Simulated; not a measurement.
Crystal: LiCuAuO2.

```
CELL_PARAMETERS angstrom
1.63720 0.94524 6.41882
-1.63720 0.94524 6.41882
0.00000 -1.89048 6.41882
ATOMIC_POSITIONS crystal
Au 0.99179 0.99179 0.99179
Cu 0.51580 0.51580 0.51580
O 0.10092 0.10092 0.10092
O 0.88422 0.88422 0.88422
Li 0.75726 0.75726 0.75726
```

The cell comes from a database or a generator and needn't be the stable form of this composition.

| Item | Value |
| --- | --- |
| Program | unnamed code |
| Task | relaxation of cell and atoms |
| Functional | PBE |
| Dispersion | D4 |
| Potentials or basis | built-in PAW |
| Cutoff | 420 eV (not typed: the program's choice for these potentials) |
| k mesh | 9 × 9 × 9 |
| Occupations | fermi-dirac, width 0.05 eV |
| Spin | no spin polarisation |

At the start: volume 11.92 Å³/atom.

Q: How do energy, volume and symmetry change on relaxing?

A: It ends after 11 steps and the volume is 11.60 Å³/atom (-2.7 %); space group R3m (No. 160, to 0.05 Å).

Step by step:
| step | energy change (eV) | largest force (eV/Å) | volume (Å³) |
| --- | --- | --- | --- |
| 1 | 0.0000 | 0.3400 | 59.60 |
| 2 | -0.0341 | 0.1892 | 58.25 |
| 3 | -0.0441 | 0.1431 | 57.49 |
| 4 | -0.0490 | 0.0463 | 57.64 |
| 5 | -0.0500 | 0.0304 | 57.86 |
| 6 | -0.0502 | 0.0128 | 58.01 |
| 7 | -0.0501 | 0.0127 | 58.05 |
| 8 | -0.0502 | 0.0008 | 58.05 |
| 9 | -0.0460 | 0.0008 | 58.05 |
| 10 | -0.0462 | 0.0011 | 57.98 |
| 11 | -0.0460 | 0.0011 | 57.98 |

Final structure:
```cif
data_structure
_symmetry_space_group_name_H-M 'P 1'
_symmetry_Int_Tables_number 1
_cell_length_a 6.6309
_cell_length_b 6.6309
_cell_length_c 6.6309
_cell_angle_alpha 28.320
_cell_angle_beta 28.320
_cell_angle_gamma 28.320
_cell_volume 57.98
loop_
_atom_site_label
_atom_site_type_symbol
_atom_site_fract_x
_atom_site_fract_y
_atom_site_fract_z
_atom_site_occupancy
Au1 Au 0.99050 0.99050 0.99050 1
Cu1 Cu 0.52010 0.52010 0.52010 1
O1 O 0.09750 0.09750 0.09750 1
O2 O 0.88250 0.88250 0.88250 1
Li1 Li 0.75940 0.75940 0.75940 1
```

Caveat: the plane-wave basis is chosen anew once the cell has moved, so the energies of steps on either side of that aren't comparable; the pressure holds a Pulay correction of +0.5 GPa for the finite cutoff; an odd number of electrons without spin polarisation forces a metal; a magnetic or distorted state may lie lower; the run has no spin polarisation; pairwise dispersion overbinds metals, which lowers pressure and volume.

Time and hardware: the PBE+D4 cell relaxation behind this (5 atoms in its input) took 2.2 min of wall time on 2 threads of AMD EPYC 7R43 (Zen 3), with a peak memory of 0.55 GiB. Launch command: `dft run input.yaml --threads 2 --pin off --max-ram 5632MiB --backend cpu --events-out ev --progress --plain --runs-dir out`. The host was shared, and the program was a development build.
